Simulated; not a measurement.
# Hf2TaN3: from a guess to a relaxed structure, part 2 of 3

The task: take a trial cell of Hf2TaN3 to zero force and stress.

DFT PBE, scalar-relativistic, plane waves, PAW. The steps go on from the part before.

### 4 Coarse relaxation

File input.yaml:

```yaml
crystal:
  lattice:
    - [2.5169377, 1.45315466, 4.18621019]
    - [-2.5169377, 1.45315466, 4.18621019]
    - [0.0, -2.90630932, 4.18621019]
  atoms:
    - { symbol: Hf, position: [0.12476867, 0.12476867, 0.12476867] }
    - { symbol: Hf, position: [0.87523133, 0.87523133, 0.87523133] }
    - { symbol: Ta, position: [0.5, 0.5, 0.5] }
    - { symbol: "N", position: [0.0, 0.5, 0.5] }
    - { symbol: "N", position: [0.5, 0.0, 0.5] }
    - { symbol: "N", position: [0.5, 0.5, 0.0] }
basis:
  ecutwfc: 420
kpoints:
  mp_grid: { grid: [6, 6, 6] }
hamiltonian:
  xc: pbe
scf:
  occupations: { method: gaussian, width: 0.1 }
  lower_state_search: "off"
output:
  forces: true
  stress: true
  eigenvalues: true
relax:
  adjacent_minimum: "off"
  f_tol: 0.04
  max_steps: 70
  cell: { stress_tol: 0.4 }
```

On the command line:

```bash
dft run input.yaml --threads 1 --pin off --max-ram 2560MiB --backend cpu --events-out ev --progress --plain --runs-dir out
```

What it wrote:

```text
Warning: RAYON_NUM_THREADS=1 ignored (pool sized by the plan → 1); use --threads N
Engine: dft, x86_64-unknown-linux-gnu
Pseudopotentials: kind: paw
Pseudopotential: Hf, paw, valence charge 26, recommended cutoff 420 eV (normal), Hf.paw
Pseudopotential: Ta, paw, valence charge 13, recommended cutoff 420 eV (normal), Ta.paw
Pseudopotential: N, paw, valence charge 5, recommended cutoff 420 eV (normal), N.paw
Functional definition: PBE
  parameter kappa = 0.804
  parameter beta = 0.06672455060314922
  exchange = pbe_x(kappa = kappa, mu = beta*pi^2/3)
  correlation = pbe_c(beta = beta)
Crystal: 6 atoms, lattice volume = 91.866 Å³
Basis set: ecut = 420 eV, 1813 PW (Γ), exchange–correlation on 72×72×72 points (8 copies of the dense FFT grid, shifted against one another)
Bands: 48, of which v1, the nominal top of the filled ones, is band 40 counted from 1 (39 counted from 0)
Symmetry: 12 space group operations
Space group: R-3m (ITA 166), of the structure as read, at distance tolerance 4.5e-5 Å
k-points: 32 of 216
Non-local potential: Hf, projectors of the file, l = 0: 3, l = 1: 2, l = 2: 2, l = 3: 3
Non-local potential: Ta, projectors of the file, l = 0: 3, l = 1: 2, l = 2: 2, l = 3: 1
Non-local potential: N, projectors of the file, l = 0: 2, l = 1: 2, l = 2: 1
PAW form: soft (Blöchl's): semilocal exchange-correlation on the pseudo side does not see the compensation charge
PAW one-centre angular grid: Hf, 590 points (default); XC on 64 Gauss nodes
PAW one-centre angular grid: Ta, 590 points (default); XC on 64 Gauss nodes
PAW one-centre angular grid: N, 110 points (default); XC on 64 Gauss nodes
Initial density: superposition of atomic densities (neutral atoms: chi_scale 0, normalization atom), corrected by the library's trained network
Initial wavefunctions: pseudopotential atomic-orbital guess
Functional: x = pbe(κ = 0.804, μ = 0.2195149727645171), c = pbe(β = 0.06672455060314922)
SCF iter   1: F=—  HF=-42519.784485 eV  |F-HF|=—  |Δ(HF+E_count)|=         —  Δρ=1.28e-2  dr2=1.51e-1  ethr=1.77e-3  ⟨swp⟩=4.1  Hψ=5801  notcnv=0
preconditioner: auto → Kerker (q_TF=auto, 2.666 Å⁻¹)  [metal: Δε(μ)=0.029 eV  Ē_g=14.245 eV  σ=0.100 eV  W_gap=0.16  n_scr=26 (ndim 8)  ℏωp=31.9 eV  f_vac=0.000  D(μ)=4.97/eV (n_scr^D=58)]
SCF iter   2: F=—  HF=-42519.772620 eV  |F-HF|=—  |Δ(HF+E_count)|=   1.19e-2  Δρ=6.66e-3  dr2=4.15e-2  ethr=1.89e-4  ⟨swp⟩=1.0  Hψ=1792  notcnv=0
SCF iter   3: F=—  HF=-42519.767678 eV  |F-HF|=—  |Δ(HF+E_count)|=   4.94e-3  Δρ=8.11e-4  dr2=8.75e-4  ethr=5.18e-5  ⟨swp⟩=1.9  Hψ=1577  notcnv=0
SCF iter   4: F=—  HF=-42519.767678 eV  |F-HF|=—  |Δ(HF+E_count)|=   3.80e-7  Δρ=3.59e-4  dr2=8.03e-5  ethr=1.09e-6  ⟨swp⟩=2.0  Hψ=2727  notcnv=0
SCF iter   5: F=—  HF=-42519.767613 eV  |F-HF|=—  |Δ(HF+E_count)|=   6.57e-5  Δρ=1.52e-4  dr2=1.55e-5  ethr=1.00e-7  ⟨swp⟩=2.6  Hψ=2806  notcnv=0
SCF iter   6: F=—  HF=-42519.767600 eV  |F-HF|=—  |Δ(HF+E_count)|=   1.31e-5  Δρ=4.52e-5  dr2=1.71e-6  ethr=1.94e-8  ⟨swp⟩=2.0  Hψ=2709  notcnv=0
SCF iter   7: F=—  HF=-42519.767600 eV  |F-HF|=—  |Δ(HF+E_count)|=   3.23e-8  Δρ=1.20e-5  dr2=1.28e-7  ethr=2.14e-9  ⟨swp⟩=2.0  Hψ=2306  notcnv=0
SCF iter   8: F=-42519.767600 eV  HF=-42519.767600 eV  |F-HF|=1.25e-9  |Δ(HF+E_count)|=   1.88e-8  Δρ=2.14e-6  dr2=4.50e-9  ethr=1.25e-10  ⟨swp⟩=8.4  Hψ=6052  notcnv=0
SCF 1 converged in 8 iterations: F = -42519.767600 eV  dr2 = 4.50e-9
relax step   1: F+E_penalty+E_count = -42519.76759952 eV  Δ(F+E_penalty+E_count) = +0.000e0 eV  max|allowed force component| = 2.392e-1 eV/Å  Δτ_max = 0.0000 Å  P = -21.932 GPa  Ω = 91.866 Å³  (8 SCF iters, dr2 threshold 1.00e-7 eV, accepted)
Crystal: 6 atoms, lattice volume = 85.157 Å³
Basis set: ecut = 420 eV, 1669 PW (Γ), exchange–correlation on 72×72×72 points (8 copies of the dense FFT grid, shifted against one another)
Initial density: handed on by an earlier stage of this run
Initial wavefunctions: those handed on with the density
iter 1 solved again at ethr=1.23e-4 eV; its pass at ethr=3.10e-3 eV (dr2=9.83e-2 eV) is discarded
SCF iter   1: F=—  HF=-42521.082806 eV  |F-HF|=—  |Δ(HF+E_count)|=         —  Δρ=8.85e-3  dr2=9.80e-2  ethr=1.23e-4  ⟨swp⟩=1.7  Hψ=8085  notcnv=0
preconditioner: auto → Kerker (q_TF=auto, 2.700 Å⁻¹)  [metal: Δε(μ)=0.047 eV  Ē_g=14.480 eV  σ=0.100 eV  W_gap=0.25  n_scr=26 (ndim 8)  ℏωp=33.2 eV  f_vac=0.000  D(μ)=4.54/eV (n_scr^D=56)]
SCF iter   2: F=—  HF=-42521.072952 eV  |F-HF|=—  |Δ(HF+E_count)|=   9.85e-3  Δρ=4.64e-3  dr2=2.86e-2  ethr=1.22e-4  ⟨swp⟩=1.0  Hψ=1536  notcnv=0
SCF iter   3: F=—  HF=-42521.068519 eV  |F-HF|=—  |Δ(HF+E_count)|=   4.43e-3  Δρ=8.46e-4  dr2=6.17e-4  ethr=3.57e-5  ⟨swp⟩=2.0  Hψ=1688  notcnv=0
SCF iter   4: F=—  HF=-42521.068701 eV  |F-HF|=—  |Δ(HF+E_count)|=   1.82e-4  Δρ=3.47e-4  dr2=1.24e-4  ethr=7.72e-7  ⟨swp⟩=2.1  Hψ=2744  notcnv=0
SCF iter   5: F=—  HF=-42521.068387 eV  |F-HF|=—  |Δ(HF+E_count)|=   3.13e-4  Δρ=1.13e-4  dr2=8.87e-6  ethr=1.54e-7  ⟨swp⟩=3.1  Hψ=3137  notcnv=0
SCF iter   6: F=—  HF=-42521.068387 eV  |F-HF|=—  |Δ(HF+E_count)|=   3.93e-7  Δρ=2.66e-5  dr2=6.03e-7  ethr=1.11e-8  ⟨swp⟩=2.0  Hψ=2770  notcnv=0
SCF iter   7: F=-42521.068387 eV  HF=-42521.068387 eV  |F-HF|=1.42e-7  |Δ(HF+E_count)|=   1.14e-7  Δρ=1.03e-5  dr2=7.60e-8  ethr=7.50e-10  ⟨swp⟩=7.2  Hψ=7523  notcnv=0
SCF 2 converged in 7 iterations: F = -42521.068387 eV  dr2 = 7.60e-8
relax step   2: F+E_penalty+E_count = -42521.06838686 eV  Δ(F+E_penalty+E_count) = -1.301e0 eV  max|allowed force component| = 8.222e-1 eV/Å  Δτ_max = 0.0101 Å  P = -16.567 GPa  Ω = 85.157 Å³  energy of the carried Pulay correction = +1.309e-2 eV  (7 SCF iters, dr2 threshold 6.00e-7 eV, accepted)
Crystal: 6 atoms, lattice volume = 80.209 Å³
Basis set: ecut = 420 eV, 1573 PW (Γ), exchange–correlation on 72×72×72 points (8 copies of the dense FFT grid, shifted against one another)
iter 1 solved again at ethr=1.53e-4 eV; its pass at ethr=3.10e-3 eV (dr2=1.23e-1 eV) is discarded
SCF iter   1: F=—  HF=-42522.270728 eV  |F-HF|=—  |Δ(HF+E_count)|=         —  Δρ=1.40e-2  dr2=1.23e-1  ethr=1.53e-4  ⟨swp⟩=1.2  Hψ=9233  notcnv=0
preconditioner: auto → Kerker (q_TF=auto, 2.727 Å⁻¹)  [metal: Δε(μ)=0.024 eV  Ē_g=16.437 eV  σ=0.100 eV  W_gap=0.13  n_scr=26 (ndim 8)  ℏωp=35.7 eV  f_vac=0.000  D(μ)=5.19/eV (n_scr^D=58)]
SCF iter   2: F=—  HF=-42522.254901 eV  |F-HF|=—  |Δ(HF+E_count)|=   1.58e-2  Δρ=6.77e-3  dr2=2.77e-2  ethr=1.53e-4  ⟨swp⟩=1.1  Hψ=1538  notcnv=0
SCF iter   3: F=—  HF=-42522.250344 eV  |F-HF|=—  |Δ(HF+E_count)|=   4.56e-3  Δρ=9.92e-4  dr2=6.03e-4  ethr=3.46e-5  ⟨swp⟩=2.0  Hψ=2755  notcnv=0
SCF iter   4: F=—  HF=-42522.250306 eV  |F-HF|=—  |Δ(HF+E_count)|=   3.80e-5  Δρ=3.38e-4  dr2=1.06e-4  ethr=7.54e-7  ⟨swp⟩=2.0  Hψ=2733  notcnv=0
SCF iter   5: F=—  HF=-42522.250293 eV  |F-HF|=—  |Δ(HF+E_count)|=   1.30e-5  Δρ=6.48e-5  dr2=3.65e-6  ethr=1.33e-7  ⟨swp⟩=2.0  Hψ=2462  notcnv=0
SCF iter   6: F=—  HF=-42522.250294 eV  |F-HF|=—  |Δ(HF+E_count)|=   1.04e-6  Δρ=3.24e-5  dr2=8.20e-7  ethr=7.50e-10  ⟨swp⟩=9.7  Hψ=9620  notcnv=0
SCF iter   7: F=-42522.250293 eV  HF=-42522.250293 eV  |F-HF|=1.39e-7  |Δ(HF+E_count)|=   8.28e-7  Δρ=1.44e-5  dr2=1.81e-7  ethr=7.50e-10  ⟨swp⟩=6.3  Hψ=7092  notcnv=0
SCF 3 converged in 7 iterations: F = -42522.250293 eV  dr2 = 1.81e-7
relax step   3: F+E_penalty+E_count = -42522.25029310 eV  Δ(F+E_penalty+E_count) = -1.182e0 eV  max|allowed force component| = 1.681e0 eV/Å  Δτ_max = 0.0480 Å  P = -11.002 GPa  Ω = 80.209 Å³  energy of the carried Pulay correction = +2.341e-2 eV  (7 SCF iters, dr2 threshold 6.00e-7 eV, accepted)
[... from here on, the SCF cycles and remarks between the steps are left out ...]
relax step   4: F+E_penalty+E_count = -42523.60528595 eV  Δ(F+E_penalty+E_count) = -1.355e0 eV  max|allowed force component| = 2.934e0 eV/Å  Δτ_max = 0.0737 Å  P = -4.901 GPa  Ω = 76.157 Å³  energy of the carried Pulay correction = +3.231e-2 eV  (7 SCF iters, dr2 threshold 6.00e-7 eV, accepted)
relax step   5: F+E_penalty+E_count = -42525.37207014 eV  Δ(F+E_penalty+E_count) = -1.767e0 eV  max|allowed force component| = 3.992e0 eV/Å  Δτ_max = 0.0912 Å  P = +3.049 GPa  Ω = 72.528 Å³  energy of the carried Pulay correction = +4.065e-2 eV  (8 SCF iters, dr2 threshold 6.00e-7 eV, accepted)
relax step   6: F+E_penalty+E_count = -42527.22768516 eV  Δ(F+E_penalty+E_count) = -1.856e0 eV  max|allowed force component| = 3.758e0 eV/Å  Δτ_max = 0.1009 Å  P = +16.525 GPa  Ω = 69.285 Å³  energy of the carried Pulay correction = +4.843e-2 eV  (8 SCF iters, dr2 threshold 6.00e-7 eV, accepted)
relax step   7: F+E_penalty+E_count = -42529.18357656 eV  Δ(F+E_penalty+E_count) = -1.956e0 eV  max|allowed force component| = 2.075e0 eV/Å  Δτ_max = 0.1594 Å  P = +26.325 GPa  Ω = 69.203 Å³  energy of the carried Pulay correction = +4.863e-2 eV  (9 SCF iters, dr2 threshold 6.00e-7 eV, accepted)
relax step   8: F+E_penalty+E_count = -42530.30569075 eV  Δ(F+E_penalty+E_count) = -1.122e0 eV  max|allowed force component| = 3.297e-1 eV/Å  Δτ_max = 0.1603 Å  P = +11.167 GPa  Ω = 75.543 Å³  energy of the carried Pulay correction = +3.369e-2 eV  (9 SCF iters, dr2 threshold 6.00e-7 eV, accepted)
relax step   9: F+E_penalty+E_count = -42530.27522783 eV  Δ(F+E_penalty+E_count) = +3.046e-2 eV  max|allowed force component| = 1.545e0 eV/Å  Δτ_max = 0.0847 Å  P = -8.844 GPa  Ω = 83.276 Å³  energy of the carried Pulay correction = +1.695e-2 eV  (8 SCF iters, dr2 threshold 6.00e-7 eV, rejected (line search))
relax step  10: F+E_penalty+E_count = -42530.49022195 eV  Δ(F+E_penalty+E_count) = -1.845e-1 eV  max|allowed force component| = 6.550e-2 eV/Å  Δτ_max = 0.0957 Å  P = +0.158 GPa  Ω = 80.701 Å³  energy of the carried Pulay correction = +2.235e-2 eV  (10 SCF iters, accepted)
relax step  11: F+E_penalty+E_count = -42530.49046993 eV  Δ(F+E_penalty+E_count) = -2.480e-4 eV  max|allowed force component| = 4.874e-2 eV/Å  Δτ_max = 0.0137 Å  P = +0.267 GPa  Ω = 80.874 Å³  energy of the carried Pulay correction = +2.199e-2 eV  (7 SCF iters, dr2 threshold 2.68e-7 eV, accepted)
relax step  12: F+E_penalty+E_count = -42530.49048391 eV  Δ(F+E_penalty+E_count) = -1.398e-5 eV  max|allowed force component| = 1.900e-3 eV/Å  Δτ_max = 0.0024 Å  P = -0.010 GPa  Ω = 80.927 Å³  energy of the carried Pulay correction = +2.187e-2 eV  (5 SCF iters, dr2 threshold 4.46e-7 eV, accepted)
relax step  13: F+E_penalty+E_count = -42530.54885940 eV  Δ(F+E_penalty+E_count) = -5.838e-2 eV  max|allowed force component| = 2.433e-3 eV/Å  Δτ_max = 0.0000 Å  P = +0.808 GPa  Ω = 80.927 Å³  stress off target by 1.30e0 GPa  SCF on the basis re-selected at this cell (its energy is not comparable with the rows above)  (7 SCF iters)
relax step  14: F+E_penalty+E_count = -42530.55179271 eV  Δ(F+E_penalty+E_count) = -2.933e-3 eV  max|allowed force component| = 2.490e-2 eV/Å  Δτ_max = 0.0038 Å  P = -0.064 GPa  Ω = 81.390 Å³  energy of the carried Pulay correction = -1.127e-3 eV  (7 SCF iters, dr2 threshold 6.00e-7 eV, accepted)
iter 1 solved again at ethr=2.10e-8 eV; its pass at ethr=3.10e-3 eV (dr2=1.68e-5 eV) is discarded
SCF iter   1: F=—  HF=-42530.552849 eV  |F-HF|=—  |Δ(HF+E_count)|=         —  Δρ=9.34e-5  dr2=3.83e-7  ethr=2.10e-8  ⟨swp⟩=3.1  Hψ=10254  notcnv=0
preconditioner: auto → Kerker (q_TF=auto, 2.720 Å⁻¹)  [metal: Δε(μ)=0.006 eV  Ē_g=15.431 eV  σ=0.100 eV  W_gap=0.03  n_scr=26 (ndim 8)  ℏωp=33.9 eV  f_vac=0.000  D(μ)=3.53/eV (n_scr^D=26)]
SCF iter   2: F=—  HF=-42530.552922 eV  |F-HF|=—  |Δ(HF+E_count)|=   7.36e-5  Δρ=4.79e-5  dr2=1.14e-7  ethr=4.79e-10  ⟨swp⟩=2.0  Hψ=2821  notcnv=0
SCF iter   3: F=—  HF=-42530.552929 eV  |F-HF|=—  |Δ(HF+E_count)|=   6.39e-6  Δρ=6.02e-6  dr2=1.36e-8  ethr=1.43e-10  ⟨swp⟩=2.0  Hψ=2435  notcnv=0
SCF iter   4: F=-42530.552929 eV  HF=-42530.552929 eV  |F-HF|=2.98e-9  |Δ(HF+E_count)|=   4.49e-8  Δρ=2.04e-6  dr2=2.79e-9  ethr=4.80e-12  ⟨swp⟩=6.0  Hψ=6392  notcnv=0
SCF 15 converged in 4 iterations: F = -42530.552929 eV  dr2 = 2.79e-9
relax step  15: F+E_penalty+E_count = -42530.55292874 eV  Δ(F+E_penalty+E_count) = -1.136e-3 eV  max|allowed force component| = 2.494e-2 eV/Å  Δτ_max = 0.0000 Å  P = -0.041 GPa  Ω = 81.390 Å³  stress off target by 2.87e-1 GPa  SCF on the basis re-selected at this cell (its energy is not comparable with the rows above)  (4 SCF iters)
basis re-selected at this cell: Δ(F+E_penalty+E_count) = -1.136e-3 eV, ΔP = +0.023 GPa vs the last step (what re-selecting the basis moved, of the pressure what is left beyond the Pulay correction that the steps carried, after the strain that the cell walked since its last selection, with what the two solves' SCF thresholds leave and, on support functions, any second-order correction that the steps lacked; it is no measure of the basis error at this ecutwfc). This SCF's stress stands 2.87e-1 GPa from its target on what of the cell is left free (relax.cell.stress_tol is 4.00e-1 GPa) and its largest allowed force component is 2.49e-2 eV/Å (relax.f_tol is 4.00e-2 eV/Å): within both
SCF converged after 4 iterations
Free energy (F): -42530.552929 eV
Harris-Foulkes:  -42530.552929 eV  (|F-HF|=2.98e-9)
Internal energy: -42530.535260 eV  (E = F + TS)
E sigma→0 (E₀):  -42530.544095 eV
Entropy (-TS):   -0.017668 eV (-2.945 meV/atom)
Fermi energy:    18.361668 eV
--- Per-component energies (eV) ---
  E_band       = -42.636507
  E_kinetic    = 1604.531010
  E_local      = -12111.998016  (includes V_loc(G=0)·N_el)
  E_nonlocal   = -2336.038567
  E_hartree    = 5545.768547
  E_xc         = -999.120518
  E_vxc        = -966.194838  (∫ρ·V_xc dr)
  E_paw        = -22633.214515  (= ΣΔE_a)
  E_vpaw       = 2675.524954  (= ΣTr[D̂ρ^β])
  E_aug_tail   = 0.000436  (compensation charges beyond the density's cutoff)
  E_ewald      = -11600.463637
  E_smearing   = -0.017668  (= −TS)
  E_closure    = -0.000000  (closes the sum)
  Σ components = -42530.552929   (vs F -42530.552929, Δ=0.00e0)
--- Forces (eV/Å), atoms counted from 1 ---
  atom   1  Hf    -0.00000000     0.00000000     0.02493867
  atom   2  Hf     0.00000000    -0.00000000    -0.02493867
  atom   3  Ta     0.00000000     0.00000000     0.00000000
  atom   4  N     -0.00000000    -0.00000000    -0.00000000
  atom   5  N      0.00000000    -0.00000000     0.00000000
  atom   6  N     -0.00000000    -0.00000000    -0.00000000
  max |Σ_I F_I| component: 1.39e-17 eV/Å
--- Stress (GPa, compression-positive) ---
        0.082388      -0.000000      -0.000000
       -0.000000       0.082388       0.000000
       -0.000000       0.000000      -0.287081
  P = ⅓ Tr σ = -0.0408 GPa (-0.408 kbar)
--- Band table (eV; the first three rows and the last of 32) ---
  k-point 0: bands = ["-50.4509", "-44.2258", "-44.1977", "-17.0322", "-17.0220", "-17.0220", "-13.1687", "-13.1687", "-13.0024", "-12.9249", "-12.9249", "-12.8517", "1.9709", "3.3336", "3.3336", "5.7821", "5.7960", "5.8104", "5.8256", "5.8302", "5.8302", "5.8767", "5.8767", "5.8833", "5.8833", "5.8961", "5.9011", "5.9709", "5.9709", "12.2506", "12.2506", "12.8380", "13.2504", "13.2504", "14.9079", "15.0470", "16.2927", "16.2927", "16.4902", "17.4536", "17.4536", "17.6520", "18.3244", "18.3244", "21.5559", "21.5559", "21.7871", "22.2406"]
  k-point 1: bands = ["-50.4508", "-44.2243", "-44.1991", "-17.0362", "-17.0242", "-17.0219", "-13.1644", "-13.1554", "-12.9942", "-12.9426", "-12.9277", "-12.8619", "2.1268", "3.3080", "3.3873", "5.7847", "5.7959", "5.8100", "5.8228", "5.8322", "5.8339", "5.8752", "5.8762", "5.8829", "5.8829", "5.8956", "5.9022", "5.9601", "5.9654", "12.2297", "12.3830", "12.7729", "13.0590", "13.3279", "14.1579", "15.1924", "15.5466", "15.7406", "16.1098", "17.7050", "18.2614", "18.2656", "18.6918", "19.0302", "21.2130", "21.3563", "21.7206", "22.3292"]
  k-point 2: bands = ["-50.4508", "-44.2206", "-44.2027", "-17.0463", "-17.0262", "-17.0219", "-13.1555", "-13.1306", "-12.9783", "-12.9707", "-12.9336", "-12.8873", "2.4734", "3.2576", "3.4866", "5.7916", "5.7939", "5.8106", "5.8155", "5.8371", "5.8472", "5.8721", "5.8751", "5.8809", "5.8810", "5.8946", "5.9044", "5.9399", "5.9458", "11.8684", "12.7200", "12.7776", "13.0186", "13.0408", "13.4773", "14.5422", "14.5437", "15.8213", "16.0582", "18.0148", "19.0446", "19.3523", "19.4187", "20.0540", "20.6062", "20.9798", "21.7481", "22.4131"]
  k-point 31: bands = ["-50.4505", "-44.2199", "-44.2030", "-17.0736", "-17.0424", "-17.0424", "-13.1618", "-13.1618", "-13.0153", "-12.9372", "-12.9372", "-12.8540", "3.5158", "3.7954", "3.7954", "5.7718", "5.7911", "5.8225", "5.8333", "5.8333", "5.8352", "5.8619", "5.8619", "5.8751", "5.8751", "5.9061", "5.9346", "5.9474", "5.9474", "10.2172", "11.1593", "12.1020", "12.1020", "12.8012", "12.8012", "14.1186", "14.1186", "17.0296", "17.0915", "18.8383", "18.8383", "19.7422", "19.7422", "20.8345", "21.3741", "21.8310", "21.8310", "21.9121"]
--- Relaxed structure (13 steps of the walk, 12 accepted, 2 SCFs on fresh bases) ---
  F+E_penalty+E_count = -42530.55292874 eV   max|allowed force component| = 2.494e-2 eV/Å   (the final SCF, on the basis selected at the relaxed cell)
  cell:  # Å, volume = 81.3902 Å³
    - [2.7938529031322012, 1.613031725699594, 3.01005603894409]
    - [-2.7938529031322012, 1.613031725699594, 3.01005603894409]
    - [9.303452497954613e-34, -3.226063451399188, 3.01005603894409]
  atoms:
    - { symbol: Hf, position: [0.18423615555987471, 0.18423615555987471, 0.18423615555987471] }
    - { symbol: Hf, position: [0.8157638444401253, 0.8157638444401253, 0.8157638444401253] }
    - { symbol: Ta, position: [0.5000000000000001, 0.5000000000000001, 0.5000000000000001] }
    - { symbol: N, position: [0.0, 0.5000000000000001, 0.5] }
    - { symbol: N, position: [0.5000000000000001, 0.0, 0.5] }
    - { symbol: N, position: [0.5, 0.5, 0.0] }
```

It took 82 s on 1 thread of Intel Xeon 6975P-C (Granite Rapids), shared host; peak memory 0.49 GiB.

Relaxation path:

```
step  E - E(step 1) (eV/cell)  largest force component (eV/Å)  pressure (GPa)  volume (Å³)
   1                   0.0000                          0.2392          -21.93        91.87
   2                  -1.3008                          0.8222          -16.57        85.16
   3                  -2.4827                          1.6806          -11.00        80.21
   4                  -3.8377                          2.9345           -4.90        76.16
   5                  -5.6045                          3.9918            3.05        72.53
   6                  -7.4601                          3.7578           16.52        69.29
   7                  -9.4160                          2.0753           26.32        69.20
   8                 -10.5381                          0.3297           11.17        75.54
   9                 -10.5076                          1.5449           -8.84        83.28
  10                 -10.7226                          0.0655            0.16        80.70
  11                 -10.7229                          0.0487            0.27        80.87
  12                 -10.7229                          0.0019           -0.01        80.93
  13                 -10.7813                          0.0024            0.81        80.93
  14                 -10.7842                          0.0249           -0.06        81.39
  15                 -10.7853                          0.0249           -0.04        81.39
```

Step 1 is the start. Steps 13, 15 each repeat the geometry before them on a plane-wave basis chosen anew, so the energy can jump there without any move. Step 9 was tried and not accepted.

Lengths and angles in the start's conventional setting:

|  | before | after | change |
| --- | --- | --- | --- |
| a (Å) | 5.034 | 5.588 | +11.0 % |
| b (Å) | 5.034 | 5.588 | +11.0 % |
| c (Å) | 12.559 | 9.030 | -28.1 % |
| volume (Å³/atom) | 15.31 | 13.57 | -11.4 % |
| shortest distance (Å) | 2.517 | 2.101 | -16.5 % |
| space group (0.01 Å) | R-3m | R-3m | same |

The run keeps the 12 symmetry operations of the start, so it could not have lowered the symmetry.

### 5 Spin check on a coarse mesh

File input.yaml:

```yaml
crystal:
  lattice:
    - [2.7938529031, 1.6130317257, 3.0100560389]
    - [-2.7938529031, 1.6130317257, 3.0100560389]
    - [0.0, -3.2260634514, 3.0100560389]
  atoms:
    - { symbol: Hf, position: [0.1842361556, 0.1842361556, 0.1842361556] }
    - { symbol: Hf, position: [0.8157638444, 0.8157638444, 0.8157638444] }
    - { symbol: Ta, position: [0.5, 0.5, 0.5], spin: 1.0 }
    - { symbol: "N", position: [0.0, 0.5, 0.5] }
    - { symbol: "N", position: [0.5, 0.0, 0.5] }
    - { symbol: "N", position: [0.5, 0.5, 0.0] }
basis:
  ecutwfc: 420
kpoints:
  mp_grid: { grid: [6, 6, 6] }
hamiltonian:
  xc: pbe
scf:
  occupations: { method: gaussian, width: 0.1 }
  lower_state_search: "off"
output:
  forces: true
  stress: true
  eigenvalues: true
  populations: true
magnetization:
  spin_polarized: true
```

On the command line:

```bash
dft run input.yaml --threads 1 --pin off --max-ram 2560MiB --backend cpu --events-out ev --progress --plain --runs-dir out
```

What it wrote, shortened:

```text
[...]
SCF converged after 19 iterations
Magnetization: 0.0001 μB (40.0000 up, 40.0000 down)
Absolute magnetization: 0.0001 μB (∫|ρ↑−ρ↓|, with the PAW one-centre terms)
Spin contamination: 0.0000 ħ² per cell (⟨S²⟩ above its minimum at these occupations)
[...]
       -0.000000       0.000000      -0.287135
  P = ⅓ Tr σ = -0.0408 GPa (-0.408 kbar)
--- Band table (eV; the first three rows and the last of 64) ---
[...]
--- Löwdin populations: 6 sites ---
  site symbol       q [e]    m [muB]
     0     Hf     25.3370     0.0000
     1     Hf     25.3370     0.0000
     2     Ta     12.1180     0.0000
     3      N      5.6517     0.0000
     4      N      5.6517     0.0000
     5      N      5.6517     0.0000
  spilling = 0.003161 (of n_electrons = 80.000000)
```

It took 19 s on 1 thread of Intel Xeon 6975P-C (Granite Rapids), shared host; peak memory 0.52 GiB.

By site:

```csv
atom,Löwdin electrons
Hf1,25.34
Hf2,25.34
Ta3,12.12
N4,5.65
N5,5.65
N6,5.65
```

The Löwdin counts miss 0.25 of the 80 electrons, which the atomic orbitals do not span, so they are no charges.

The same cell is solved with trial moments on Ta. The largest site moment that stays is 0.00 μB and the cell's total 0.00 μB. The workflow keeps spin only above 0.25 μB on a site, so the next run goes without spin.

(Continued in part 3 of 3.)
